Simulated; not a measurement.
# GaSnH₅: a spread of methods and bases

How do the results and run time of GaSnH₅ respond when the settings are drawn wide?

Method: the settings change from run to run; program: unnamed code, Gaussian basis.

1 further run of the same task is left out (for a known fault of the program).

## Step 1: The relaxed structure

An earlier PBE0-D4 in a triple-zeta def2 set relaxation fixed the geometry. Sn takes a core potential in def2 sets; no spin-orbit term is included.

SMILES `[GaH2][SnH3]`, 7 atoms, charge 0, spin multiplicity 1.

Atoms are counted from 1 here; the program's logs count them from 0.

Bond lengths: Ga1–Sn2 2.619 Å, Ga1–H3 1.573 Å, Ga1–H4 1.572 Å, Sn2–H5 1.710 Å, Sn2–H6 1.711 Å, Sn2–H7 1.713 Å. Angles: Sn2–Ga1–H3 120.0°, Sn2–Ga1–H4 121.0°, H3–Ga1–H4 119.0°, Ga1–Sn2–H5 113.4°, Ga1–Sn2–H6 112.2°, Ga1–Sn2–H7 110.3°, H5–Sn2–H6 107.2°, H5–Sn2–H7 106.8°, H6–Sn2–H7 106.6°.

## Step 2: rPW86-PBE/def2-TZVPP

Options: rVV10 dispersion.

in.yaml reads:

```yaml
crystal:
  periodic: [false, false, false]
  atoms:
    - {symbol: Ga, position_ang: [-0.416606, -1.483187, 0.084952]}
    - {symbol: Sn, position_ang: [0.270309, 1.039331, -0.070109]}
    - {symbol: H, position_ang: [-0.409468, -2.215867, 1.476476]}
    - {symbol: H, position_ang: [-0.823380, -2.291869, -1.200454]}
    - {symbol: H, position_ang: [-0.223995, 1.790242, -1.524965]}
    - {symbol: H, position_ang: [-0.370471, 1.963687, 1.219302]}
    - {symbol: H, position_ang: [1.973601, 1.197662, 0.014777]}
basis:
  gaussian: {orbitals: def2-TZVPP}
hamiltonian: {xc: {name: rPW86-PBE}, dispersion: rvv10}
output: {forces: true}
```

The run is started by

```bash
$ dft run in.yaml --threads 2 --pin off --events-out ev --progress --plain --max-ram 4352MiB
```

Log, cut to the lines that bear on the results:

```text
Functional definition: rPW86-PBE+rVV10
  name "rPW86-PBE+rVV10"
  cite "Murray, Lee & Langreth, J. Chem. Theory Comput. 5, 2754 (2009) doi:10.1021/ct900365q"
  cite "Perdew, Burke & Ernzerhof, Phys. Rev. Lett. 77, 3865 (1996) doi:10.1103/PhysRevLett.77.3865"
  cite "Vydrov & Van Voorhis, J. Chem. Phys. 133, 244103 (2010) doi:10.1063/1.3521275"
  cite "Sabatini, Gorni & de Gironcoli, Phys. Rev. B 87, 041108(R) (2013) doi:10.1103/PhysRevB.87.041108"
  parent "pbe"
[...]
1051 factors; their error is unknown
[...]
mean field -58312.46003642 eV, -2142.9433807333 hartree, gradient 3.7e-5 eV, S^2 0.000000; 0 other end points of the search recorded, 0 dependent functions left out
[...]
reference -58312.46017235 eV, -2142.9433857288 hartree; 29, 29 occupied and 139, 139 virtual orbitals, 1051 factors
Total energy: -58312.46017235 eV, -2142.9433857288 hartree
Atom 0 at    -0.416606    -1.483187     0.084952 Å, force    -0.011773    -0.048416     0.003313 eV/Å
Atom 1 at     0.270309     1.039331    -0.070109 Å, force    -0.050362    -0.110450    -0.002776 eV/Å
Atom 2 at    -0.409468    -2.215867     1.476476 Å, force    -0.004029    -0.060016     0.084746 eV/Å
Atom 3 at    -0.823380    -2.291869    -1.200454 Å, force    -0.029192    -0.064913    -0.076974 eV/Å
Atom 4 at    -0.223995     1.790242    -1.524965 Å, force    -0.057355     0.112078    -0.192119 eV/Å
Atom 5 at    -0.370471     1.963687     1.219302 Å, force    -0.074257     0.135598     0.170834 eV/Å
Atom 6 at     1.973601     1.197662     0.014777 Å, force     0.226968     0.036120     0.012976 eV/Å
Dipole moment:    -0.035349    -0.104505     0.003383 e Å
```

Run time: 6.5 s. Hardware: 2 threads of Arm Neoverse V2, shared host.

Largest force 0.230 eV/Å, dipole 0.53 D.

## Step 3: PBE-QIDH/def2-mTZVP

Options: multiplicity 3.

Edit in.yaml of step 2 so:

```diff
@@ -11,4 +11,5 @@
 basis:
-  gaussian: {orbitals: def2-TZVPP}
-hamiltonian: {xc: {name: rPW86-PBE}, dispersion: rvv10}
+  gaussian: {orbitals: def2-mTZVP}
+magnetization: {spin_polarized: true, initial_magnetization: 2}
+hamiltonian: {xc: {name: PBE-QIDH}}
 output: {forces: true}
```

The command is unchanged.

Log, cut to the lines that bear on the results:

```text
Functional definition: PBE-QIDH
  name "PBE-QIDH"
  cite "Brémond, Sancho-García, Pérez-Jiménez & Adamo, J. Chem. Phys. 141, 031101 (2014) doi:10.1063/1.4890314"
  cite "Perdew, Burke & Ernzerhof, Phys. Rev. Lett. 77, 3865 (1996) doi:10.1103/PhysRevLett.77.3865"
[...]
944 factors; integrals over basis functions are off by at most 5.5e-4 eV
[...]
mean field -58259.06210484 eV, -2140.9810429424 hartree, gradient 6.1e-6 eV, S^2 2.006013; 2 other end points of the search recorded, 0 dependent functions left out
13 core orbitals not correlated: weight in the atoms' cores, before any rotation towards them, 1.000 or more for the frozen orbitals, at most 0.000 for the correlated occupied ones
reference -58259.06212089 eV, -2140.9810435319 hartree; 17, 15 occupied and 57, 59 virtual orbitals, 944 factors
second order -10.01575316 eV of doubles, -0.00000000 eV of singles
[...]
Total energy: -58262.40070527 eV, -2141.1037342452 hartree
Atom 0 at    -0.416606    -1.483187     0.084952 Å, force    -0.629420    -2.041048     0.098208 eV/Å
Atom 1 at     0.270309     1.039331    -0.070109 Å, force     0.399232     1.519385    -0.108126 eV/Å
Atom 2 at    -0.409468    -2.215867     1.476476 Å, force     0.228339     0.729584     0.188224 eV/Å
Atom 3 at    -0.823380    -2.291869    -1.200454 Å, force     0.153986     0.713858    -0.286005 eV/Å
Atom 4 at    -0.223995     1.790242    -1.524965 Å, force    -0.128984    -0.397377    -0.047050 eV/Å
Atom 5 at    -0.370471     1.963687     1.219302 Å, force    -0.114664    -0.304840     0.117388 eV/Å
Atom 6 at     1.973601     1.197662     0.014777 Å, force     0.091510    -0.219562     0.037360 eV/Å
Dipole moment:     0.148442     0.545303    -0.037968 e Å
```

It took 8.5 s on 2 threads of Arm Neoverse V2, shared host; peak memory 0.28 GiB.

Largest force 2.138 eV/Å, dipole 2.72 D, ⟨S²⟩ 2.006.

## Step 4: B3LYP5/def2-TZVP

Options: charge -1, multiplicity 2, high accuracy.

Edit in.yaml of step 3 so:

```diff
@@ -11,5 +11,7 @@
 basis:
-  gaussian: {orbitals: def2-mTZVP}
-magnetization: {spin_polarized: true, initial_magnetization: 2}
-hamiltonian: {xc: {name: PBE-QIDH}}
+  gaussian: {orbitals: def2-TZVP}
+total_charge: -1
+magnetization: {spin_polarized: true, initial_magnetization: 1}
+hamiltonian: {xc: {name: B3LYP5}}
+accuracy: high
 output: {forces: true}
```

The command is unchanged.

Log, cut to the lines that bear on the results:

```text
Functional definition: B3LYP5
  name "B3LYP5"
  cite "Stephens, Devlin, Chabalowski & Frisch, J. Phys. Chem. 98, 11623 (1994) doi:10.1021/j100096a001"
  cite "Becke, Phys. Rev. A 38, 3098 (1988) doi:10.1103/PhysRevA.38.3098"
  cite "Lee, Yang & Parr, Phys. Rev. B 37, 785 (1988) doi:10.1103/PhysRevB.37.785"
  cite "Vosko, Wilk & Nusair, Can. J. Phys. 58, 1200 (1980) doi:10.1139/p80-159"
[...]
2392 factors; integrals over basis functions are off by at most 4.7e-9 eV
[...]
mean field -58288.28463550 eV, -2142.0549511363 hartree, gradient 3.4e-8 eV, S^2 0.753027; 0 other end points of the search recorded, 0 dependent functions left out
[...]
reference -58288.28467662 eV, -2142.0549526474 hartree; 30, 29 occupied and 98, 99 virtual orbitals, 2392 factors
Total energy: -58288.28467662 eV, -2142.0549526474 hartree
Atom 0 at    -0.416606    -1.483187     0.084952 Å, force    -0.079525     0.083757    -0.054806 eV/Å
Atom 1 at     0.270309     1.039331    -0.070109 Å, force    -0.410306    -1.344350     0.047675 eV/Å
Atom 2 at    -0.409468    -2.215867     1.476476 Å, force     0.022849    -0.039483     0.207220 eV/Å
Atom 3 at    -0.823380    -2.291869    -1.200454 Å, force    -0.040849    -0.053294    -0.194556 eV/Å
Atom 4 at    -0.223995     1.790242    -1.524965 Å, force     0.017468     0.372518    -0.273450 eV/Å
Atom 5 at    -0.370471     1.963687     1.219302 Å, force     0.024079     0.487455     0.250282 eV/Å
Atom 6 at     1.973601     1.197662     0.014777 Å, force     0.466284     0.493397     0.017635 eV/Å
Dipole moment:     0.198877     0.718087    -0.045084 e Å
```

Run time: 15 s. Hardware: 2 threads of Arm Neoverse V2, shared host; peak memory 0.79 GiB.

Largest force 1.406 eV/Å, ⟨S²⟩ 0.753.

## Step 5: r2SCAN/def2-SVP

Set apart from the defaults: multiplicity 3, rVV10 dispersion.

Edit in.yaml of step 4 so:

```diff
@@ -11,7 +11,4 @@
 basis:
-  gaussian: {orbitals: def2-TZVP}
-total_charge: -1
-magnetization: {spin_polarized: true, initial_magnetization: 1}
-hamiltonian: {xc: {name: B3LYP5}}
-accuracy: high
-output: {forces: true}
+  gaussian: {orbitals: def2-SVP}
+magnetization: {spin_polarized: true, initial_magnetization: 2}
+hamiltonian: {xc: {name: r2SCAN}, dispersion: rvv10}
```

Launched as before.

Log, cut to the lines that bear on the results:

```text
Functional definition: r2SCAN+rVV10
  name "r2SCAN+rVV10"
  cite "Furness, Kaplan, Ning, Perdew & Sun, J. Phys. Chem. Lett. 11, 8208 (2020) doi:10.1021/acs.jpclett.0c02405"
  cite "Furness, Kaplan, Ning, Perdew & Sun, J. Phys. Chem. Lett. 11, 9248 (2020) doi:10.1021/acs.jpclett.0c03077"
  cite "Vydrov & Van Voorhis, J. Chem. Phys. 133, 244103 (2010) doi:10.1063/1.3521275"
  cite "Sabatini, Gorni & de Gironcoli, Phys. Rev. B 87, 041108(R) (2013) doi:10.1103/PhysRevB.87.041108"
  cite "Ning et al., Phys. Rev. B 106, 075422 (2022) doi:10.1103/PhysRevB.106.075422"
  parent "r2scan"
[...]
936 factors; their error is unknown
[...]
mean field -58279.38953660 eV, -2141.7280622810 hartree, gradient 2.6e-5 eV, S^2 2.005358; 3 other end points of the search recorded, 0 dependent functions left out
reference -58279.38955305 eV, -2141.7280628856 hartree; 30, 28 occupied and 53, 55 virtual orbitals, 936 factors
Total energy: -58279.38955305 eV, -2141.7280628856 hartree
```

Run time: 7 s. Hardware: 2 threads of Arm Neoverse V2, shared host.

⟨S²⟩ 2.005.

## Step 6: PBEsol/def2-TZVP

Options: D3(BJ) dispersion.

Edit in.yaml of step 5 so:

```diff
@@ -11,4 +11,4 @@
 basis:
-  gaussian: {orbitals: def2-SVP}
-magnetization: {spin_polarized: true, initial_magnetization: 2}
-hamiltonian: {xc: {name: r2SCAN}, dispersion: rvv10}
+  gaussian: {orbitals: def2-TZVP}
+hamiltonian: {xc: {name: PBEsol}, dispersion: d3bj}
+output: {forces: true}
```

The command is unchanged.

Log, cut to the lines that bear on the results:

```text
Functional definition: PBEsol
  name "PBEsol"
  cite "Perdew et al., Phys. Rev. Lett. 100, 136406 (2008) doi:10.1103/PhysRevLett.100.136406"
  cite "Perdew, Burke & Ernzerhof, Phys. Rev. Lett. 77, 3865 (1996) doi:10.1103/PhysRevLett.77.3865"
  parent pbesol
[...]
976 factors; their error is unknown
[...]
mean field -58235.27655858 eV, -2140.1069402395 hartree, gradient 5.6e-5 eV, S^2 0.000000; 0 other end points of the search recorded, 0 dependent functions left out
[...]
reference -58235.27661316 eV, -2140.1069422452 hartree; 29, 29 occupied and 99, 99 virtual orbitals, 976 factors
Total energy: -58235.32744434 eV, -2140.1088102568 hartree
Atom 0 at    -0.416606    -1.483187     0.084952 Å, force     0.048166     0.162597    -0.008179 eV/Å
Atom 1 at     0.270309     1.039331    -0.070109 Å, force    -0.076696    -0.224665     0.006206 eV/Å
Atom 2 at    -0.409468    -2.215867     1.476476 Å, force     0.001942    -0.020711     0.056362 eV/Å
Atom 3 at    -0.823380    -2.291869    -1.200454 Å, force    -0.015236    -0.023882    -0.054565 eV/Å
Atom 4 at    -0.223995     1.790242    -1.524965 Å, force    -0.021229     0.041881    -0.077640 eV/Å
Atom 5 at    -0.370471     1.963687     1.219302 Å, force    -0.026100     0.051690     0.070566 eV/Å
Atom 6 at     1.973601     1.197662     0.014777 Å, force     0.089153     0.013090     0.007251 eV/Å
Dipole moment:    -0.034308    -0.105178     0.004081 e Å
```

Wall time 1.4 s (2 threads of Arm Neoverse V2, shared host).

Largest force 0.237 eV/Å, dipole 0.53 D.

## Step 7: BLYP/def2-TZVP

This run has coordinates scaled by 0.92, D4 dispersion.

in.yaml reads:

```yaml
crystal:
  periodic: [false, false, false]
  atoms:
    - {symbol: Ga, position_ang: [-0.383277, -1.364532, 0.078156]}
    - {symbol: Sn, position_ang: [0.248684, 0.956185, -0.064500]}
    - {symbol: H, position_ang: [-0.376710, -2.038597, 1.358358]}
    - {symbol: H, position_ang: [-0.757509, -2.108520, -1.104418]}
    - {symbol: H, position_ang: [-0.206076, 1.647023, -1.402968]}
    - {symbol: H, position_ang: [-0.340833, 1.806592, 1.121758]}
    - {symbol: H, position_ang: [1.815713, 1.101849, 0.013595]}
basis:
  gaussian: {orbitals: def2-TZVP}
hamiltonian: {xc: {name: BLYP}, dispersion: d4}
output: {forces: true}
```

Launched as before.

Log, cut to the lines that bear on the results:

```text
Functional definition: BLYP
  name "BLYP"
  cite "Becke, Phys. Rev. A 38, 3098 (1988) doi:10.1103/PhysRevA.38.3098"
  cite "Lee, Yang & Parr, Phys. Rev. B 37, 785 (1988) doi:10.1103/PhysRevB.37.785"
[...]
976 factors; their error is unknown
[...]
mean field -58289.07324130 eV, -2142.0839318649 hartree, gradient 5.6e-5 eV, S^2 0.000000; 0 other end points of the search recorded, 0 dependent functions left out
[...]
reference -58289.07364045 eV, -2142.0839465333 hartree; 29, 29 occupied and 99, 99 virtual orbitals, 976 factors
Total energy: -58289.35105336 eV, -2142.0941412698 hartree
Atom 0 at    -0.383277    -1.364532     0.078156 Å, force     0.002406     0.094358    -0.018598 eV/Å
Atom 1 at     0.248684     0.956185    -0.064500 Å, force    -0.283755    -0.606254    -0.018160 eV/Å
Atom 2 at    -0.376710    -2.038597     1.358358 Å, force    -0.000924    -1.163955     2.118248 eV/Å
Atom 3 at    -0.757509    -2.108520    -1.104418 Å, force    -0.631605    -1.283506    -1.952311 eV/Å
Atom 4 at    -0.206076     1.647023    -1.402968 Å, force    -0.758080     1.212368    -2.293107 eV/Å
Atom 5 at    -0.340833     1.806592     1.121758 Å, force    -0.978588     1.475950     2.025701 eV/Å
Atom 6 at     1.815713     1.101849     0.013595 Å, force     2.650546     0.271039     0.138227 eV/Å
Dipole moment:    -0.020089    -0.069296     0.004187 e Å
```

Wall time 1.7 s (2 threads of Arm Neoverse V2, shared host).

Largest force 2.702 eV/Å, dipole 0.35 D.

## Step 8: r2SCAN0/def2-SVP

in.yaml reads:

```yaml
crystal:
  periodic: [false, false, false]
  atoms:
    - {symbol: Ga, position_ang: [-0.416606, -1.483187, 0.084952]}
    - {symbol: Sn, position_ang: [0.270309, 1.039331, -0.070109]}
    - {symbol: H, position_ang: [-0.409468, -2.215867, 1.476476]}
    - {symbol: H, position_ang: [-0.823380, -2.291869, -1.200454]}
    - {symbol: H, position_ang: [-0.223995, 1.790242, -1.524965]}
    - {symbol: H, position_ang: [-0.370471, 1.963687, 1.219302]}
    - {symbol: H, position_ang: [1.973601, 1.197662, 0.014777]}
basis:
  gaussian: {orbitals: def2-SVP}
hamiltonian: {xc: {name: r2SCAN0}}
```

Launched as before.

Log, cut to the lines that bear on the results:

```text
Functional definition: r2SCAN0
  name "r2SCAN0"
  cite "Bursch, Neugebauer, Ehlert & Grimme, J. Chem. Phys. 156, 134105 (2022) doi:10.1063/5.0086040"
  cite "Furness, Kaplan, Ning, Perdew & Sun, J. Phys. Chem. Lett. 11, 8208 (2020) doi:10.1021/acs.jpclett.0c02405"
  cite "Furness, Kaplan, Ning, Perdew & Sun, J. Phys. Chem. Lett. 11, 9248 (2020) doi:10.1021/acs.jpclett.0c03077"
  parent r2scan
[...]
921 factors; integrals over basis functions are off by at most 1.4e-3 eV
[...]
mean field -58283.58994192 eV, -2141.8824243295 hartree, gradient 4.7e-5 eV, S^2 0.000000; 0 other end points of the search recorded, 0 dependent functions left out
reference -58283.58995255 eV, -2141.8824247202 hartree; 29, 29 occupied and 54, 54 virtual orbitals, 921 factors
Total energy: -58283.58995255 eV, -2141.8824247202 hartree
```

Run time: 2.3 s. Hardware: 2 threads of Arm Neoverse V2, shared host.

## Step 9: LC-wPBE/def2-SVPD

Edit in.yaml of step 8 so:

```diff
@@ -11,3 +11,3 @@
 basis:
-  gaussian: {orbitals: def2-SVP}
-hamiltonian: {xc: {name: r2SCAN0}}
+  gaussian: {orbitals: def2-SVPD}
+hamiltonian: {xc: {name: LC-wPBE}}
```

Launched as before.

Log, cut to the lines that bear on the results:

```text
Functional definition: LC-wPBE
  name "LC-wPBE"
  cite "Vydrov & Scuseria, J. Chem. Phys. 125, 234109 (2006) doi:10.1063/1.2409292"
  cite "Heyd & Scuseria, J. Chem. Phys. 120, 7274 (2004) doi:10.1063/1.1668634"
  cite "Ernzerhof & Perdew, J. Chem. Phys. 109, 3313 (1998) doi:10.1063/1.476928"
  cite "Perdew, Burke & Ernzerhof, Phys. Rev. Lett. 77, 3865 (1996) doi:10.1103/PhysRevLett.77.3865"
  parent pbe
[...]
1088 factors; their error is unknown
496 factors; integrals over basis functions are off by at most 2.2e-5 eV
[...]
mean field -58277.51643217 eV, -2141.6592269629 hartree, gradient 7.1e-5 eV, S^2 0.000000; 0 other end points of the search recorded, 0 dependent functions left out
reference -58277.51643218 eV, -2141.6592269632 hartree; 29, 29 occupied and 81, 81 virtual orbitals, 1088 factors
Total energy: -58277.51643218 eV, -2141.6592269632 hartree
```

Wall time 1.5 s (2 threads of Arm Neoverse V2, shared host).

## Step 10: All runs side by side

```
               level  charge  multiplicity  geometry  functions  energy (eV)   time
rPW86-PBE/def2-TZVPP       0             1   relaxed        168   -58312.460  6.5 s
 PBE-QIDH/def2-mTZVP       0             3   relaxed         87   -58262.401  8.5 s
    B3LYP5/def2-TZVP      -1             2   relaxed        128   -58288.285   15 s
     r2SCAN/def2-SVP       0             3   relaxed         83   -58279.390    7 s
    PBEsol/def2-TZVP       0             1   relaxed        128   -58235.327  1.4 s
      BLYP/def2-TZVP       0             1    scaled        128   -58289.351  1.7 s
    r2SCAN0/def2-SVP       0             1   relaxed         83   -58283.590  2.3 s
   LC-wPBE/def2-SVPD       0             1   relaxed        110   -58277.516  1.5 s
```

## Step 11: What came out

```
                                         quantity                    value
                                             runs                        8
                                         quickest  PBEsol/def2-TZVP, 1.4 s
                                          slowest   B3LYP5/def2-TZVP, 15 s
spread of total energies, same state and geometry                  77.1 eV
                  dipole, same state and geometry           0.53 to 0.53 D
```

In words: B3LYP5/def2-TZVP took 10 times as long as PBEsol/def2-TZVP. The jobs differ in tasks and options as well as level. The totals spread over 77 eV; they can't be compared across methods or bases. At the PBE0-D4/def2-TZVP geometry and in the same state, runs without warnings or point charges leave forces up to 0.24 eV/Å (PBEsol/def2-TZVP), against 2.7 eV/Å where the atoms were moved.
